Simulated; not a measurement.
# MgO: a closer look at a trial structure

The task, for MgO: compute bands, density of states and charges, tighten the relaxation, test it by its phonons, get its elastic tensor and see how the gap depends on the functional.

Method: DFT PBE, scalar-relativistic, plane waves, PAW, unless a step names another level.

**The experiment to reproduce.**

From “Electronic structure of alkaline earth and post-transition metal oxides”, 2009, arxiv:0908.1581, for a bulk crystal of MgO: band gap 7.83 eV.

“Study on Pyrolysis Characteristics of Phosphate Tailings under H2O Atmosphere”, 2024, pmc:11084758 reports, for a powder of MgO: lattice constant a 4.21322 ± 0.00005 Å.

The results are compared with them further down.

**1. The system as given**

Symmetry: Fm-3m, No. 225, cubic system. The conventional cell has a = 4.254 Å, b = 4.254 Å, c = 4.254 Å, α = 90.00°, β = 90.00°, γ = 90.00°. Around Mg (site symmetry m-3m) lie 6 O at 2.13 Å. O (site symmetry m-3m) has 6 Mg at 2.13 Å as nearest neighbours.

Structure file:

```cif
data_structure
_symmetry_space_group_name_H-M 'Fm-3m'
_symmetry_Int_Tables_number 225
_cell_length_a 4.2538
_cell_length_b 4.2538
_cell_length_c 4.2538
_cell_angle_alpha 90.000
_cell_angle_beta 90.000
_cell_angle_gamma 90.000
_cell_volume 76.97
loop_
_atom_site_label
_atom_site_type_symbol
_atom_site_symmetry_multiplicity
_atom_site_Wyckoff_symbol
_atom_site_fract_x
_atom_site_fract_y
_atom_site_fract_z
_atom_site_occupancy
Mg1 Mg 4 b 0.50000 0.00000 0.00000 1
O1 O 4 a 0.00000 0.00000 0.00000 1
```

The cell was relaxed beforehand at this level, from a generated guess; it needn't be the stable form of this composition. At a tolerance of 0.02 Å it has space group Fm-3m (No. 225); it has 9.62 Å³/atom, an uncorrected energy of -2.68 eV/atom over the elements.

**2. Static run: bands, density of states and charges**

The input, input.yaml:

```yaml
crystal:
  lattice:
    - [0.0, 2.12687993, 2.12687993]
    - [2.12687993, 0.0, 2.12687993]
    - [2.12687993, 2.12687993, 0.0]
  atoms:
    - { symbol: Mg, position: [0.5, 0.5, 0.5] }
    - { symbol: O, position: [0.0, 0.0, 0.0] }
basis:
  ecutwfc: 420
kpoints:
  mp_grid: { grid: [10, 10, 10] }
  band_path:
    path:
      - [[0.0, 0.0, 0.0], [0.5, 0.0, 0.5], [0.625, 0.25, 0.625]]
      - [[0.375, 0.375, 0.75], [0.0, 0.0, 0.0], [0.5, 0.5, 0.5], [0.5, 0.25, 0.75], [0.5, 0.0, 0.5]]
    npoints: 14
hamiltonian:
  xc: pbe
scf:
  occupations: { method: gaussian, width: 0.02 }
  n_extra_bands: 6
output:
  forces: true
  stress: true
  eigenvalues: true
  populations: true
  dos: { projected: true, de: 0.02, nscf_kmesh: { grid: [15, 15, 15] } }
  bader: true
  write_density: true
  write_potential: true
  elf: true
  volumetric_format: npy
```

Command:

```
> dft run input.yaml --threads 1 --pin off --max-ram 2048MiB --backend cpu --events-out ev --progress --plain --runs-dir out
```

What it wrote:

```text
Warning: RAYON_NUM_THREADS=1 ignored (pool sized by the plan → 1); use --threads N
scf.n_extra_bands = 6 over 8 filled bands (N_el = 16.0): the run solves 14 bands
Engine: dft, aarch64-unknown-linux-gnu
Pseudopotentials: kind: paw
Pseudopotential: Mg, paw, valence charge 10, recommended cutoff 420 eV (normal), Mg.paw
Pseudopotential: O, paw, valence charge 6, recommended cutoff 420 eV (normal), O.paw
Functional definition: PBE
  parameter kappa = 0.804
  parameter beta = 0.06672455060314922
  exchange = pbe_x(kappa = kappa, mu = beta*pi^2/3)
  correlation = pbe_c(beta = beta)
Crystal: 2 atoms, lattice volume = 19.242 Å³
Basis set: ecut = 420 eV, 339 PW (Γ), exchange–correlation on 48×48×48 points (8 copies of the dense FFT grid, shifted against one another)
Bands: 14, of which v1, the nominal top of the filled ones, is band 8 counted from 1 (7 counted from 0)
Symmetry: 48 space group operations
Space group: Fm-3m (ITA 225), of the structure as read, at distance tolerance 2.7e-5 Å
k-points: 47 of 1000
Non-local potential: Mg, projectors of the file, l = 0: 3, l = 1: 2, l = 2: 1
Non-local potential: O, projectors of the file, l = 0: 2, l = 1: 2, l = 2: 1
PAW form: soft (Blöchl's): semilocal exchange-correlation on the pseudo side does not see the compensation charge
PAW one-centre angular grid: Mg, 110 points (default); XC on 64 Gauss nodes
PAW one-centre angular grid: O, 110 points (default); XC on 64 Gauss nodes
Initial density: superposition of atomic densities (neutral atoms: chi_scale 0, normalization atom), corrected by the library's trained network
Initial wavefunctions: pseudopotential atomic-orbital guess
Functional: x = pbe(κ = 0.804, μ = 0.2195149727645171), c = pbe(β = 0.06672455060314922)
SCF iter   1: F=—  HF=-2494.138480 eV  |F-HF|=—  |Δ(HF+E_count)|=         —  Δρ=7.27e-4  dr2=4.61e-5  ethr=1.77e-3  ⟨swp⟩=6.0  Hψ=3703  notcnv=0
preconditioner: auto → none  [insulator: Δε(μ)=4.462 eV  Ē_g=20.887 eV  σ=0.020 eV  W_gap=1.00  n_scr=8 (ndim 8)  ℏωp=23.9 eV  f_vac=0.000  D(μ)=0.00/eV (n_scr^D=0)  ε∞_Penn≈2.3]
SCF iter   2: F=—  HF=-2494.138922 eV  |F-HF|=—  |Δ(HF+E_count)|=   4.43e-4  Δρ=3.69e-4  dr2=1.06e-5  ethr=2.88e-7  ⟨swp⟩=2.9  Hψ=1631  notcnv=0  defer=16
SCF iter   3: F=—  HF=-2494.138943 eV  |F-HF|=—  |Δ(HF+E_count)|=   2.09e-5  Δρ=2.03e-4  dr2=2.45e-6  ethr=6.60e-8  ⟨swp⟩=1.5  Hψ=662  notcnv=0  defer=16
SCF iter   4: F=—  HF=-2494.138960 eV  |F-HF|=—  |Δ(HF+E_count)|=   1.73e-5  Δρ=3.43e-5  dr2=1.34e-7  ethr=1.53e-8  ⟨swp⟩=2.0  Hψ=778  notcnv=0  defer=16
iter 5 did not close the SCF: its close was put off for the readings that it lacked (scf_convergence_deferred on its scf_iter line)
SCF iter   5: F=-2494.138960 eV  HF=-2494.138960 eV  |F-HF|=1.59e-8  |Δ(HF+E_count)|=   1.93e-8  Δρ=1.23e-5  dr2=1.94e-8  ethr=8.35e-10  ⟨swp⟩=1.7  Hψ=656  notcnv=0  defer=16
SCF iter   6: F=-2494.138960 eV  HF=-2494.138960 eV  |F-HF|=4.21e-9  |Δ(HF+E_count)|=   3.79e-9  Δρ=5.91e-6  dr2=4.95e-9  ethr=1.21e-10  ⟨swp⟩=8.0  Hψ=3414  notcnv=0
SCF 1 converged in 6 iterations: F = -2494.138960 eV  dr2 = 4.95e-9
NSCF: frozen V_eff on 86 k-points
NSCF: frozen V_eff on 120 k-points
SCF converged after 6 iterations
Free energy (F): -2494.138960 eV
Harris-Foulkes:  -2494.138960 eV  (|F-HF|=4.21e-9)
Internal energy: -2494.138960 eV  (E = F + TS)
E sigma→0 (E₀):  -2494.138960 eV
Fermi energy:    10.004574 eV
--- Per-component energies (eV) ---
  E_band       = -298.653899
  E_kinetic    = 255.004779
  E_local      = -1620.976327  (includes V_loc(G=0)·N_el)
  E_nonlocal   = 142.755814
  E_hartree    = 560.969161
  E_xc         = -105.023092
  E_vxc        = -134.566618  (∫ρ·V_xc dr)
  E_paw        = -450.144207  (= ΣΔE_a)
  E_vpaw       = -62.811061  (= ΣTr[D̂ρ^β])
  E_aug_tail   = 0.002471  (compensation charges beyond the density's cutoff)
  E_ewald      = -1276.727560
  E_smearing   = -0.000000  (= −TS)
  E_closure    = 0.000000  (closes the sum)
  Σ components = -2494.138960   (vs F -2494.138960, Δ=0.00e0)
--- Forces (eV/Å), atoms counted from 1 ---
  atom   1  Mg     0.00000000    -0.00000000    -0.00000000
  atom   2  O     -0.00000000    -0.00000000     0.00000000
  max |Σ_I F_I| component: 6.19e-29 eV/Å
--- Stress (GPa, compression-positive) ---
        0.006940      -0.000000      -0.000000
       -0.000000       0.006940       0.000000
        0.000000       0.000000       0.006940
  P = ⅓ Tr σ = 0.0069 GPa (0.069 kbar)
--- Band table (eV; the first three rows and the last of 47) ---
  k-point 0: bands = ["-64.6282", "-31.3527", "-31.3527", "-31.3527", "-9.3313", "7.7740", "7.7740", "7.7740", "12.2350", "23.4246", "23.4246", "23.4246", "27.2093", "28.9872"]
  k-point 1: bands = ["-64.6275", "-31.3601", "-31.3534", "-31.3534", "-9.2279", "7.1286", "7.7095", "7.7095", "12.8656", "22.1783", "23.6522", "23.6522", "28.2310", "28.2310"]
  k-point 2: bands = ["-64.6256", "-31.3793", "-31.3554", "-31.3554", "-8.9447", "5.8407", "7.5478", "7.5478", "14.0643", "20.6566", "24.0992", "24.0992", "27.5373", "27.5373"]
  k-point 46: bands = ["-64.6183", "-31.4040", "-31.3919", "-31.3799", "-7.8243", "4.5616", "5.3417", "6.0991", "18.6388", "19.2841", "19.7321", "23.3263", "28.1512", "30.8272"]
--- Löwdin populations: 2 sites ---
  site symbol       q [e]
     0     Mg      8.4690
     1      O      7.3841
  spilling = 0.009184 (of n_electrons = 16.000000)
--- Bader charges: 2 sites ---
  site symbol  charge [e]  shift [e]
     0     Mg      1.7169     0.0039
     1      O     -1.7169     0.0039
  estimated error of the sums over rays = 1.2e-4 e
```

Wall time 8.7 s (1 thread of Arm Neoverse V2, shared host); peak memory 0.27 GiB.

By site:

| atom | Löwdin electrons | Bader charge (e) | Bader volume (Å³) |
| --- | --- | --- | --- |
| Mg1 | 8.47 | +1.72 | 4.7 |
| O2 | 7.38 | -1.72 | 14.6 |

bands.tsv at the labelled points (eV, zero at the valence-band top; the bands nearest the gap):

```
point  band 6  band 7  band 8  band 9
    Γ    0.00    0.00    0.00    4.46
    X   -3.93   -1.30   -1.30    9.11
    U   -3.36   -2.62   -1.10    9.96
    K   -3.36   -2.62   -1.10    9.96
    Γ    0.00    0.00    0.00    4.46
    L   -4.48   -0.62   -0.62    7.73
    W   -2.84   -2.84   -1.71   11.46
    X   -3.93   -1.30   -1.30    9.11
```

Highest filled and lowest empty level along the path:

```
distance (1/Å)  highest filled (eV)  lowest empty (eV)
          0.00                 0.00               4.46
          0.42                -0.28               5.96
          0.84                -0.85               8.35
          1.27                -1.25               9.27
          1.55                -1.29               9.14
          1.70                -1.26               9.38
          1.85                -1.19               9.67
          2.00                -1.10               9.96
          2.33                -0.81               9.91
          2.78                -0.37               7.89
          3.23                -0.07               5.47
          3.66                -0.01               4.55
          4.02                -0.19               6.03
          4.39                -0.45               7.39
          4.75                -0.61               7.72
          5.07                -0.67               8.13
          5.37                -0.94               9.48
          5.67                -1.44              10.94
          5.94                -1.71              11.26
          6.15                -1.60              10.37
          6.36                -1.42               9.56
          6.58                -1.31               9.13
```

Counts of states by energy window (eV from the valence-band top), total and by projection:

```csv
from,to,total,Mg 3s,O 2p
-4,-3,1.49,0.18,1.25
-3,-2,0.77,0.04,0.68
-2,-1,1.75,0.02,1.67
-1,0,1.82,0.00,1.78
0,1,0.00,0.00,0.00
1,2,0.00,0.00,0.00
2,3,0.00,0.00,0.00
3,4,0.00,0.00,0.00
4,5,0.01,0.00,0.00
5,6,0.05,0.03,0.01
6,7,0.11,0.06,0.02
7,8,0.27,0.14,0.04
8,9,0.47,0.20,0.05
9,10,0.79,0.24,0.05
```

A further 10 or so states lie below the table's range.

Axes a, b and c in the maps are those of this run's conventional cell (a, b, c = 4.254, 4.254, 4.254 Å).

Density in a lattice plane of the grid's cell (edges 4.25 and 4.25 Å, at 0.000 of the third edge), which holds Mg and O.

Ten even steps from ' ' (0.12 e/Å³) to '@' (31.42 e/Å³):
```
::....              ::++##++::              ....
....                  ::::::                  ..
                                                
                                                
                                                
                                                
                                                
::::                  ......                  ::
##++::              ....::....              ::++
@@##--..            ..::::::..            ..--##
##++::              ....::....              ::++
::::                  ......                  ::
                                                
                                                
                                                
                                                
                                                
....                  ::::::                  ..
::....              ::++##++::              ....
::::..            ..--##@@##--..            ..::
```
Columns run along the first of these edges and rows up along the second, over one cell in 24 and 20 even steps from the bottom left corner. Atoms in the plane (fractional): Mg at (0.00, 0.50), Mg at (0.50, 0.00), O at (0.00, 0.00), O at (0.50, 0.50).

ELF in the same plane.

Ten even steps from '0' (0.04) to '9' (0.82):
```
568997301343234310389986
899997300244444200379999
999975200012221000257999
888652100000000000125688
333321012333333321012333
000000125688888652100000
221000257999999975200012
444200379999899997300244
234310379986568998301343
124410389974247998301442
234310389986568997301343
444200379999899997300244
221000257999999975200012
000000125688888652100000
333321012333333321012333
888652100000000000125688
999975200012221000257999
899997300244444200379999
568998301343234310379986
247998301442124410389974
```
Columns run along the first of these edges and rows up along the second, over one cell in 24 and 20 even steps from the bottom left corner. Atoms in the plane (fractional): Mg at (0.00, 0.50), Mg at (0.50, 0.00), O at (0.00, 0.00), O at (0.50, 0.50).

Both are smooth fields of the valence electrons: close to the nuclei they are not physical.

Maxima of ELF outside the ion cores: 0.83 in the shell around O, 0.6 Å from O.

**3. Variant: ecutwfc 500 eV, ecutrho_ratio 12, mp_grid.shift [0.5, 0.5, 0.5]**

The input, input.yaml:

```yaml
crystal:
  lattice:
    - [0.0, 2.12687993, 2.12687993]
    - [2.12687993, 0.0, 2.12687993]
    - [2.12687993, 2.12687993, 0.0]
  atoms:
    - { symbol: Mg, position: [0.5, 0.5, 0.5] }
    - { symbol: O, position: [0.0, 0.0, 0.0] }
basis:
  ecutwfc: "500 eV"
  ecutrho_ratio: 12
kpoints:
  mp_grid: { grid: [10, 10, 10], shift: [0.5, 0.5, 0.5] }
hamiltonian:
  xc: pbe
scf:
  occupations: { method: gaussian, width: 0.02 }
output:
  forces: true
  eigenvalues: true
  stress: true
```

Command:

```
> dft run input.yaml --threads 1 --pin off --max-ram 2048MiB --backend cpu --events-out ev --progress --plain --runs-dir out
```

What it wrote:

```text
Warning: crystal.symmetry: narrowed to the stabiliser of the k-point mesh — unitary ops 48 → 12; excluded 36 operations that carry a point of the 10×10×10 mesh (shift [0.5, 0.5, 0.5]) off the mesh (the run samples exactly the mesh kpoints.mp_grid names, as under crystal.symmetry.detect: false, and its converged state has the mesh's symmetry, not the crystal's; ε∞, the Born charges and the force constants of a linear response (`dielectric:` by the response, `phonons.method: dfpt`) are averaged over those of the crystal's operations that the state keeps within a tolerance, where `mesh_tensors`, `unaveraged_element` or `gamma_mean_max_change_ev_ang2` stands beside them; a row that `dielectric.field_direction` solves alone is averaged likewise, with nothing beside; a Γ-centred mesh of equal divisions is mapped onto itself by every operation and keeps the whole group, as does a half-shifted one under kpoints.further_shifts: images)
Warning: RAYON_NUM_THREADS=1 ignored (pool sized by the plan → 1); use --threads N
[... 9 set-up lines as earlier in the session ...]
Crystal: 2 atoms, lattice volume = 19.242 Å³
Basis set: ecut = 500 eV, 531 PW (Γ), exchange–correlation on 80×80×80 points (8 copies of the dense FFT grid, shifted against one another)
Bands: 12, of which v1, the nominal top of the filled ones, is band 8 counted from 1 (7 counted from 0)
Symmetry: 12 space group operations
k-points: 110 of 1000
[... 8 set-up lines as earlier in the session ...]
SCF iter   1: F=—  HF=-2494.143677 eV  |F-HF|=—  |Δ(HF+E_count)|=         —  Δρ=1.29e-3  dr2=8.67e-5  ethr=1.77e-3  ⟨swp⟩=6.0  Hψ=7879  notcnv=0
preconditioner: auto → none  [insulator: Δε(μ)=4.658 eV  Ē_g=18.201 eV  σ=0.020 eV  W_gap=1.00  n_scr=8 (ndim 8)  ℏωp=23.9 eV  f_vac=0.000  D(μ)=0.00/eV (n_scr^D=0)  ε∞_Penn≈2.7]
SCF iter   2: F=—  HF=-2494.144299 eV  |F-HF|=—  |Δ(HF+E_count)|=   6.22e-4  Δρ=5.56e-4  dr2=1.60e-5  ethr=5.42e-7  ⟨swp⟩=3.0  Hψ=3431  notcnv=0
SCF iter   3: F=—  HF=-2494.144320 eV  |F-HF|=—  |Δ(HF+E_count)|=   2.06e-5  Δρ=2.91e-4  dr2=3.21e-6  ethr=9.99e-8  ⟨swp⟩=1.0  Hψ=1322  notcnv=0
iter 4 did not close the SCF: its close was put off for the readings that it lacked (scf_convergence_deferred on its scf_iter line)
SCF iter   4: F=-2494.144329 eV  HF=-2494.144329 eV  |F-HF|=6.40e-8  |Δ(HF+E_count)|=   9.52e-6  Δρ=2.28e-5  dr2=7.56e-8  ethr=2.01e-8  ⟨swp⟩=2.0  Hψ=1646  notcnv=0
iter 5 did not close the SCF: its close was put off for the readings that it lacked (scf_convergence_deferred on its scf_iter line)
SCF iter   5: F=-2494.144329 eV  HF=-2494.144329 eV  |F-HF|=9.09e-9  |Δ(HF+E_count)|=   1.92e-8  Δρ=8.27e-6  dr2=1.06e-8  ethr=4.73e-10  ⟨swp⟩=2.1  Hψ=1602  notcnv=0
SCF iter   6: F=-2494.144329 eV  HF=-2494.144329 eV  |F-HF|=1.39e-9  |Δ(HF+E_count)|=   2.84e-9  Δρ=3.17e-6  dr2=1.63e-9  ethr=6.60e-11  ⟨swp⟩=2.0  Hψ=3899  notcnv=0
SCF 1 converged in 6 iterations: F = -2494.144329 eV  dr2 = 1.63e-9
SCF converged after 6 iterations
Free energy (F): -2494.144329 eV
Harris-Foulkes:  -2494.144329 eV  (|F-HF|=1.39e-9)
Internal energy: -2494.144329 eV  (E = F + TS)
E sigma→0 (E₀):  -2494.144329 eV
Fermi energy:    10.084584 eV
--- Per-component energies (eV) ---
  E_band       = -298.658510
  E_kinetic    = 254.831980
  E_local      = -1620.953218  (includes V_loc(G=0)·N_el)
  E_nonlocal   = 142.911004
  E_hartree    = 560.965984
  E_xc         = -104.977851
  E_vxc        = -134.508395  (∫ρ·V_xc dr)
  E_paw        = -450.194661  (= ΣΔE_a)
  E_vpaw       = -62.871167  (= ΣTr[D̂ρ^β])
  E_aug_tail   = -0.000006  (compensation charges beyond the density's cutoff)
  E_ewald      = -1276.727560
  E_smearing   = -0.000000  (= −TS)
  E_closure    = -0.000000  (closes the sum)
  Σ components = -2494.144329   (vs F -2494.144329, Δ=0.00e0)
--- Forces (eV/Å), atoms counted from 1 ---
  atom   1  Mg     0.00000000    -0.00000000     0.00000000
  atom   2  O     -0.00000000    -0.00000000    -0.00000000
  max |Σ_I F_I| component: 3.18e-29 eV/Å
--- Stress (GPa, compression-positive) ---
        0.033608      -0.000053      -0.000053
       -0.000053       0.033608      -0.000053
       -0.000053      -0.000053       0.033608
  P = ⅓ Tr σ = 0.0336 GPa (0.336 kbar)
--- Band table (eV; the first three rows and the last of 110) ---
  k-point 0: bands = ["-64.6288", "-31.3556", "-31.3539", "-31.3539", "-9.3040", "7.5934", "7.7567", "7.7567", "12.4125", "23.0074", "23.4831", "23.4831"]
  k-point 1: bands = ["-64.6279", "-31.3645", "-31.3562", "-31.3542", "-9.1686", "6.8548", "7.6087", "7.7024", "13.1718", "21.7237", "23.7199", "23.8006"]
  k-point 2: bands = ["-64.6259", "-31.3844", "-31.3589", "-31.3560", "-8.8651", "5.5939", "7.4016", "7.5455", "14.3572", "20.3915", "23.9727", "24.3024"]
  k-point 109: bands = ["-64.6213", "-31.4270", "-31.3666", "-31.3626", "-8.0593", "3.4413", "6.7937", "7.1059", "15.9640", "19.9665", "22.7528", "24.0533"]
```

Run time: 1.8 s. Hardware: 1 thread of Arm Neoverse V2, shared host; peak memory 0.33 GiB.

| run | ending | energy change | pressure (GPa) | gap (eV) | force (eV/Å) | cycles | time |
| --- | --- | --- | --- | --- | --- | --- | --- |
| step 2 | converged | 0 | 0.0 | 4.46 | 0.00 | 6 | 8.7 s |
| variant | converged | -2.7 meV/atom | 0.0 | 4.66 | 0.00 | 6 | 1.8 s |

Changing the cutoff, numerical grids and k-point mesh moves the energy by -2.7 meV/atom, and the gap on the mesh goes from 4.46 to 4.66 eV. More than one kind of setting changed, and this run alone doesn't tell their shares apart. A gap read on a mesh depends on which points the mesh holds, and a coarse mesh shifts the density too.

**4. A stricter relaxation, on the response runs' mesh and smearing**

The input, input.yaml:

```yaml
crystal:
  lattice:
    - [0.0, 2.12687993, 2.12687993]
    - [2.12687993, 0.0, 2.12687993]
    - [2.12687993, 2.12687993, 0.0]
  atoms:
    - { symbol: Mg, position: [0.5, 0.5, 0.5] }
    - { symbol: O, position: [0.0, 0.0, 0.0] }
basis:
  ecutwfc: 420
kpoints:
  mp_grid: { grid: [12, 12, 12] }
hamiltonian:
  xc: pbe
scf:
  occupations: { method: fixed }
output:
  forces: true
  stress: true
  eigenvalues: true
relax:
  adjacent_minimum: "off"
  f_tol: 0.001
  max_steps: 60
  cell: { stress_tol: 0.01 }
```

Command:

```
> dft run input.yaml --threads 1 --pin off --max-ram 2048MiB --backend cpu --events-out ev --progress --plain --runs-dir out
```

What it wrote, cut to the lines that bear on the results:

```text
Warning: RAYON_NUM_THREADS=1 ignored (pool sized by the plan → 1); use --threads N
[...]
[... 4 set-up lines as earlier in the session ...]
[...]
Crystal: 2 atoms, lattice volume = 19.242 Å³
[...]
--- Relaxed structure (1 steps of the walk, 1 accepted, 1 SCFs on fresh bases) ---
  F+E_penalty+E_count = -2494.13898845 eV   max|allowed force component| = 3.386e-29 eV/Å   (the final SCF, on the basis selected at the relaxed cell)
  cell:  # Å, volume = 19.2424 Å³
    - [0.0, 2.12687993, 2.12687993]
    - [2.12687993, 0.0, 2.12687993]
    - [2.12687993, 2.12687993, 0.0]
  atoms:
    - { symbol: Mg, position: [0.5, 0.5, 0.5] }
    - { symbol: O, position: [0.0, 0.0, 0.0] }
```

It took 2.4 s on 1 thread of Arm Neoverse V2, shared host; peak memory 0.27 GiB.

Relaxation path:

```csv
step,energy from step 1 (eV/cell),largest force component (eV/Å),pressure (GPa),volume (Å³)
1,0.0000,0.0000,0.00,19.24
2,0.0000,0.0000,0.01,19.24
```

Step 1 is the start. Step 2 repeats the geometry before it on a plane-wave basis chosen anew for that cell, so its energy need not be comparable with the rows above.

Lengths and angles in the start's conventional setting:

|  | before | after | change |
| --- | --- | --- | --- |
| a (Å) | 4.254 | 4.254 | 0.0 % |
| b (Å) | 4.254 | 4.254 | 0.0 % |
| c (Å) | 4.254 | 4.254 | 0.0 % |
| volume (Å³/atom) | 9.62 | 9.62 | 0.0 % |
| shortest distance (Å) | 2.127 | 2.127 | 0.0 % |
| space group (0.01 Å) | Fm-3m | Fm-3m | same |

The run keeps the 48 symmetry operations of the start, so it could not have lowered the symmetry.

(Part 1 of 4 ends here.)
